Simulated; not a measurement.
# AlInSb₂: a line through an energy map, part 2 of 2

One line of a two-coordinate grid on AlInSb₂ (P-4m2, No. 115; 4 atoms in the cell): shift of Sb3 along [0 0 1] is varied, at c/a of the conventional cell at fixed volume = 1.304.

DFT PBE, scalar-relativistic, plane waves, PAW. The steps go on from the part before.

### 7 The run at (0.125 Å, 1.304)

input.yaml

```yaml
crystal:
  lattice:
    - [4.66625206, 0.0, 0.0]
    - [0.0, 4.66625206, 0.0]
    - [0.0, 0.0, 6.0829261854]
  atoms:
    - { symbol: Al, position: [0.0, 0.0, 0.0] }
    - { symbol: In, position: [0.5, 0.5, 0.5] }
    - { symbol: Sb, position: [0.0, 0.5, 0.2518244928] }
    - { symbol: Sb, position: [0.5, 0.0, 0.7481755072] }
basis:
  ecutwfc: 420
kpoints:
  mp_grid: { grid: [8, 8, 6] }
hamiltonian:
  xc: pbe
scf:
  occupations: { method: gaussian, width: 0.03 }
output:
  forces: true
  stress: true
  eigenvalues: true
  write_density: true
  write_potential: true
  elf: true
  volumetric_format: npy
```

Launch:

```bash
$ dft run input.yaml --threads 1 --pin off --max-ram 2048MiB --backend cpu --events-out ev --progress --plain --runs-dir out
```

The program printed:

```text
Warning: RAYON_NUM_THREADS=1 ignored (pool sized by the plan → 1); use --threads N
Engine: dft, x86_64-unknown-linux-gnu
Pseudopotentials: kind: paw
Pseudopotential: Al, paw, valence charge 3, recommended cutoff 420 eV (normal), Al.paw
Pseudopotential: In, paw, valence charge 13, recommended cutoff 420 eV (normal), In.paw
Pseudopotential: Sb, paw, valence charge 15, recommended cutoff 420 eV (normal), Sb.paw
Functional definition: PBE
  parameter kappa = 0.804
  parameter beta = 0.06672455060314922
  exchange = pbe_x(kappa = kappa, mu = beta*pi^2/3)
  correlation = pbe_c(beta = beta)
Crystal: 4 atoms, lattice volume = 132.449 Å³
Basis set: ecut = 420 eV, 2565 PW (Γ), exchange–correlation on 64×64×90 points (8 copies of the dense FFT grid, shifted against one another)
Bands: 28, of which v1, the nominal top of the filled ones, is band 23 counted from 1 (22 counted from 0)
Symmetry: 8 space group operations
Space group: P-4m2 (ITA 115), of the structure as read, at distance tolerance 5.1e-5 Å
k-points: 60 of 384 (time reversal used)
Non-local potential: Al, projectors of the file, l = 0: 2, l = 1: 2, l = 2: 1
Non-local potential: In, projectors of the file, l = 0: 2, l = 1: 2, l = 2: 2, l = 3: 2
Non-local potential: Sb, projectors of the file, l = 0: 2, l = 1: 2, l = 2: 2, l = 3: 2
PAW form: soft (Blöchl's): semilocal exchange-correlation on the pseudo side does not see the compensation charge
PAW one-centre angular grid: Al, 110 points (default); XC on 64 Gauss nodes
PAW one-centre angular grid: In, 590 points (default); XC on 64 Gauss nodes
PAW one-centre angular grid: Sb, 590 points (default); XC on 64 Gauss nodes
Initial density: superposition of atomic densities (neutral atoms: chi_scale 0, normalization atom), corrected by the library's trained network
Initial wavefunctions: pseudopotential atomic-orbital guess
Functional: x = pbe(κ = 0.804, μ = 0.2195149727645171), c = pbe(β = 0.06672455060314922)
SCF iter   1: F=—  HF=-19104.697950 eV  |F-HF|=—  |Δ(HF+E_count)|=         —  Δρ=1.74e-3  dr2=9.12e-3  ethr=1.77e-3  ⟨swp⟩=7.7  Hψ=8119  notcnv=0
preconditioner: auto → Kerker (q_TF=auto, 2.287 Å⁻¹)  [metal: Δε(μ)=0.006 eV  Ē_g=11.249 eV  σ=0.030 eV  W_gap=0.11  n_scr=28 (ndim 8)  ℏωp=16.5 eV  f_vac=0.062  D(μ)=0.19/eV (n_scr^D=0)]
SCF iter   2: F=—  HF=-19104.694004 eV  |F-HF|=—  |Δ(HF+E_count)|=   3.95e-3  Δρ=1.19e-3  dr2=4.72e-3  ethr=1.98e-5  ⟨swp⟩=2.0  Hψ=2868  notcnv=0  defer=10
SCF iter   3: F=—  HF=-19104.693376 eV  |F-HF|=—  |Δ(HF+E_count)|=   6.28e-4  Δρ=6.55e-4  dr2=5.56e-4  ethr=1.03e-5  ⟨swp⟩=3.0  Hψ=3239  notcnv=0  defer=12
SCF iter   4: F=—  HF=-19104.693330 eV  |F-HF|=—  |Δ(HF+E_count)|=   4.56e-5  Δρ=3.26e-4  dr2=2.04e-4  ethr=1.21e-6  ⟨swp⟩=2.5  Hψ=2727  notcnv=0  defer=12
SCF iter   5: F=—  HF=-19104.693457 eV  |F-HF|=—  |Δ(HF+E_count)|=   1.27e-4  Δρ=2.04e-4  dr2=5.13e-5  ethr=4.44e-7  ⟨swp⟩=2.0  Hψ=2806  notcnv=0  defer=12
SCF iter   6: F=—  HF=-19104.693474 eV  |F-HF|=—  |Δ(HF+E_count)|=   1.69e-5  Δρ=6.06e-5  dr2=4.97e-6  ethr=1.12e-7  ⟨swp⟩=2.0  Hψ=2402  notcnv=0  defer=12
SCF iter   7: F=—  HF=-19104.693475 eV  |F-HF|=—  |Δ(HF+E_count)|=   1.22e-6  Δρ=9.18e-6  dr2=3.01e-7  ethr=1.08e-8  ⟨swp⟩=2.0  Hψ=3002  notcnv=0  defer=12
SCF iter   8: F=-19104.693476 eV  HF=-19104.693476 eV  |F-HF|=1.64e-8  |Δ(HF+E_count)|=   2.17e-7  Δρ=4.13e-6  dr2=6.87e-8  ethr=2.17e-10  ⟨swp⟩=13.8  Hψ=12169  notcnv=0
SCF 1 converged in 8 iterations: F = -19104.693476 eV  dr2 = 6.87e-8
SCF converged after 8 iterations
Free energy (F): -19104.693476 eV
Harris-Foulkes:  -19104.693476 eV  (|F-HF|=1.64e-8)
Internal energy: -19104.693395 eV  (E = F + TS)
E sigma→0 (E₀):  -19104.693435 eV
Entropy (-TS):   -0.000081 eV (-0.020 meV/atom)
Fermi energy:    6.514482 eV
--- Per-component energies (eV) ---
  E_band       = -491.762330
  E_kinetic    = 678.157977
  E_local      = -5438.845613  (includes V_loc(G=0)·N_el)
  E_nonlocal   = 1103.556234
  E_hartree    = 2392.527025
  E_xc         = -530.115647
  E_vxc        = -318.484255  (∫ρ·V_xc dr)
  E_paw        = -13775.710746  (= ΣΔE_a)
  E_vpaw       = -1301.199162  (= ΣTr[D̂ρ^β])
  E_aug_tail   = 0.000021  (compensation charges beyond the density's cutoff)
  E_ewald      = -3534.262645
  E_smearing   = -0.000081  (= −TS)
  E_closure    = -0.000000  (closes the sum)
  Σ components = -19104.693476   (vs F -19104.693476, Δ=0.00e0)
--- Forces (eV/Å), atoms counted from 1 ---
  atom   1  Al    -0.00000000     0.00000000     0.00000000
  atom   2  In    -0.00000000     0.00000000     0.00000000
  atom   3  Sb     0.00000000    -0.00000000    -1.04767967
  atom   4  Sb     0.00000000    -0.00000000     1.04767967
  max |Σ_I F_I| component: 2.22e-16 eV/Å
--- Stress (GPa, compression-positive) ---
       -0.388841       0.000000       0.000000
        0.000000      -0.388841      -0.000000
        0.000000      -0.000000       1.787058
  P = ⅓ Tr σ = 0.3365 GPa (3.365 kbar)
--- Band table (eV; the first three rows and the last of 60) ---
  k-point 0: bands = ["-22.0911", "-22.0899", "-22.0899", "-22.0896", "-22.0676", "-22.0651", "-22.0599", "-22.0599", "-22.0555", "-22.0544", "-8.2594", "-8.1924", "-8.1924", "-8.1421", "-8.1125", "-4.1744", "-2.1934", "1.0202", "3.9079", "3.9079", "6.1646", "6.1646", "6.5057", "6.5232", "7.3040", "7.4270", "9.1965", "9.3578"]
  k-point 1: bands = ["-22.0910", "-22.0899", "-22.0899", "-22.0897", "-22.0674", "-22.0653", "-22.0600", "-22.0600", "-22.0554", "-22.0545", "-8.2597", "-8.1925", "-8.1925", "-8.1418", "-8.1125", "-4.0909", "-2.4134", "1.3331", "4.0051", "4.0051", "5.3063", "5.8946", "5.8946", "7.1793", "7.6660", "7.8226", "8.9287", "9.7147"]
  k-point 2: bands = ["-22.0908", "-22.0899", "-22.0899", "-22.0899", "-22.0670", "-22.0657", "-22.0600", "-22.0600", "-22.0552", "-22.0547", "-8.2603", "-8.1928", "-8.1928", "-8.1414", "-8.1125", "-3.8537", "-2.8768", "2.0811", "4.1551", "4.2880", "4.2880", "5.3348", "5.3348", "7.2694", "8.0107", "8.4904", "8.9719", "10.5339"]
  k-point 59: bands = ["-22.0911", "-22.0907", "-22.0883", "-22.0883", "-22.0670", "-22.0670", "-22.0610", "-22.0604", "-22.0534", "-22.0534", "-8.2305", "-8.2305", "-8.1689", "-8.1287", "-8.1285", "-2.3627", "-2.3627", "0.4905", "1.1517", "3.5057", "3.5720", "3.7229", "3.7229", "10.3441", "10.5835", "10.5835", "10.7166", "11.1972"]
```

It took 12 s on 1 thread of Intel Xeon 6975P-C (Granite Rapids), shared host; peak memory 0.51 GiB.

Density in a lattice plane of the grid's cell (edges 4.67 and 6.08 Å, at 0.000 of the third edge), which holds Al and Sb.

Values in e/Å³, 12 rows by 10 columns:
```
 0.10  0.18  0.29  0.32  0.42  0.52  0.42  0.32  0.29  0.18
 0.16  0.20  0.29  0.55  2.03  5.31  2.03  0.55  0.29  0.20
 0.08  0.11  0.23  0.72  6.83 22.21  6.83  0.72  0.23  0.11
 0.03  0.05  0.14  0.45  2.26  6.14  2.26  0.45  0.14  0.05
 0.02  0.02  0.06  0.17  0.39  0.54  0.39  0.17  0.06  0.02
 0.01  0.01  0.03  0.06  0.11  0.14  0.11  0.06  0.03  0.01
 0.02  0.02  0.02  0.02  0.04  0.04  0.04  0.02  0.02  0.02
 0.03  0.03  0.02  0.02  0.02  0.02  0.02  0.02  0.02  0.03
 0.08  0.07  0.04  0.02  0.01  0.01  0.01  0.02  0.04  0.07
 0.16  0.13  0.08  0.04  0.02  0.01  0.02  0.04  0.08  0.13
 0.10  0.12  0.13  0.07  0.05  0.04  0.05  0.07  0.13  0.12
 0.06  0.10  0.19  0.16  0.14  0.13  0.14  0.16  0.19  0.10
```
Columns run along the first of these edges and rows up along the second, over one cell in 10 and 12 even steps from the bottom left corner. Atoms in the plane (fractional): Al at (0.00, 0.00), Sb at (0.50, 0.75).

ELF in the same plane.

Values, 12 rows by 10 columns:
```
0.08 0.54 0.91 0.80 0.50 0.40 0.50 0.80 0.91 0.54
0.52 0.77 0.85 0.51 0.22 0.07 0.22 0.51 0.85 0.77
0.32 0.52 0.66 0.37 0.05 0.00 0.05 0.37 0.66 0.52
0.09 0.23 0.50 0.40 0.21 0.07 0.21 0.40 0.50 0.23
0.02 0.07 0.30 0.50 0.43 0.39 0.43 0.50 0.30 0.07
0.01 0.02 0.08 0.29 0.48 0.53 0.48 0.29 0.08 0.02
0.02 0.02 0.02 0.05 0.13 0.18 0.13 0.05 0.02 0.02
0.09 0.07 0.03 0.02 0.02 0.03 0.02 0.02 0.03 0.07
0.32 0.25 0.13 0.04 0.01 0.01 0.01 0.04 0.13 0.25
0.52 0.46 0.30 0.12 0.04 0.02 0.04 0.12 0.30 0.46
0.08 0.17 0.40 0.34 0.24 0.21 0.24 0.34 0.40 0.17
0.56 0.07 0.70 0.72 0.61 0.56 0.61 0.72 0.70 0.07
```
Columns run along the first of these edges and rows up along the second, over one cell in 10 and 12 even steps from the bottom left corner. Atoms in the plane (fractional): Al at (0.00, 0.00), Sb at (0.50, 0.75).

Both are smooth fields of the valence electrons: close to the nuclei they are not physical.

Outside the cores ELF peaks at 0.91 on the Al–Sb line, 1.1 Å from Al; 0.65 on the Sb–In line, 1.3 Å from Sb; 0.64 beside Sb, off the lines to its neighbours, 1.4 Å from Sb.

On the map this point reads 47 meV/atom.

### 8 The run at (0.250 Å, 1.304)

input.yaml

```yaml
crystal:
  lattice:
    - [4.66625206, 0.0, 0.0]
    - [0.0, 4.66625206, 0.0]
    - [0.0, 0.0, 6.0829261854]
  atoms:
    - { symbol: Al, position: [0.0, 0.0, 0.0] }
    - { symbol: In, position: [0.5, 0.5, 0.5] }
    - { symbol: Sb, position: [0.0, 0.5, 0.2712624686] }
    - { symbol: Sb, position: [0.5, 0.0, 0.7287375314] }
basis:
  ecutwfc: 420
kpoints:
  mp_grid: { grid: [8, 8, 6] }
hamiltonian:
  xc: pbe
scf:
  occupations: { method: gaussian, width: 0.03 }
output:
  forces: true
  stress: true
  eigenvalues: true
```

Launch:

```bash
$ dft run input.yaml --threads 1 --pin off --max-ram 2048MiB --backend cpu --events-out ev --progress --plain --runs-dir out
```

The program printed, cut to the lines that bear on the results:

```text
Warning: RAYON_NUM_THREADS=1 ignored (pool sized by the plan → 1); use --threads N
[...]
[... 5 set-up lines as earlier in the session ...]
[...]
Crystal: 4 atoms, lattice volume = 132.449 Å³
Basis set: ecut = 420 eV, 2565 PW (Γ), exchange–correlation on 64×64×90 points (8 copies of the dense FFT grid, shifted against one another)
Bands: 28, of which v1, the nominal top of the filled ones, is band 23 counted from 1 (22 counted from 0)
[... 2 set-up lines as earlier in the session ...]
k-points: 60 of 384 (time reversal used)
[...]
SCF iter   1: F=—  HF=-19104.331268 eV  |F-HF|=—  |Δ(HF+E_count)|=         —  Δρ=1.52e-3  dr2=8.90e-3  ethr=1.77e-3  ⟨swp⟩=7.7  Hψ=8293  notcnv=0
[...]
SCF iter   6: F=-19104.327979 eV  HF=-19104.327979 eV  |F-HF|=1.61e-7  |Δ(HF+E_count)|=   4.00e-6  Δρ=6.75e-6  dr2=7.05e-8  ethr=2.17e-10  ⟨swp⟩=8.9  Hψ=8629  notcnv=0
[...]
SCF converged after 6 iterations
Free energy (F): -19104.327979 eV
[...]
E sigma→0 (E₀):  -19104.327958 eV
Entropy (-TS):   -0.000041 eV (-0.010 meV/atom)
Fermi energy:    6.486105 eV
[...]
--- Forces (eV/Å), atoms counted from 1 ---
  atom   1  Al    -0.00000000     0.00000000     0.00000000
  atom   2  In    -0.00000000     0.00000000     0.00000000
  atom   3  Sb     0.00000000    -0.00000000    -2.04034309
  atom   4  Sb    -0.00000000    -0.00000000     2.04034309
[...]
--- Stress (GPa, compression-positive) ---
        0.926119       0.000000       0.000000
        0.000000       0.926119      -0.000000
        0.000000      -0.000000       1.852355
  P = ⅓ Tr σ = 1.2349 GPa (12.349 kbar)
--- Band table (eV; the first three rows and the last of 60) ---
[... band rows left out ...]
[...]
```

Run time: 8.3 s. Hardware: 1 thread of Intel Xeon 6975P-C (Granite Rapids), shared host; peak memory 0.51 GiB.

Energy on the map's scale: 138 meV/atom.

### 9 The line in numbers

What follows sums up all 2 parts.

```
shift of Sb3 along [0 0 1], its symmetry partners moved as symmetry demands (measured in the relaxed cell) (Å)  step  energy (meV/atom)  slope (meV/atom per Å)  pressure (GPa)  band gap on the k-mesh (eV)  largest force on an atom (eV/Å)
                                                                                                        −0.250     3                112                    −771            0.40                         0.15                             1.63
                                                                                                        −0.125     4                 38                    −400           −0.08                         0.28                             0.84
                                                                                                         0.000     5                 14                      32           −0.11                         0.23                             0.07
                                                                                                         0.125     7                 47                     496            0.34                         0.02                             1.05
                                                                                                         0.250     8                138                     965            1.24                         0.05                             2.04
```

Energies count from the relaxed crystal. Slopes come from the forces (and the stress, where the cell changes), not from differences of energies.

```csv
run,outcome
"step 6, run with xc rpbe, accuracy medium, ecutwfc left out (against step 5)",converged; the pressure goes from -0.1 to 1.2 GPa; the gap on the mesh goes from 0.23 to 0.32 eV
```

What this shows: Along the line the energy is lowest at 0.000 Å, 14 meV/atom from the zero. A fit to energies and slopes at the lowest point and its two neighbours puts the minimum at −0.0087 Å, with a curvature of about 3600 meV/atom per Å². The well is lopsided: two grid steps out, the energy rises by 97 meV/atom towards smaller values and 124 meV/atom towards larger ones. The highest point computed, at 0.250 Å, lies 124 meV/atom above the lowest. This is one cut through a surface in two coordinates; the map's lowest point lies off it. The gap on the mesh closes on part of the grid. These runs have no spin-orbit coupling; with Sb it would split and shift bands.

These are semilocal Kohn-Sham gaps, which aren't the measured quantity. Such gaps usually fall short of the measured ones; spin-orbit coupling, left out here, narrows gaps with Sb, so the two errors partly cancel.
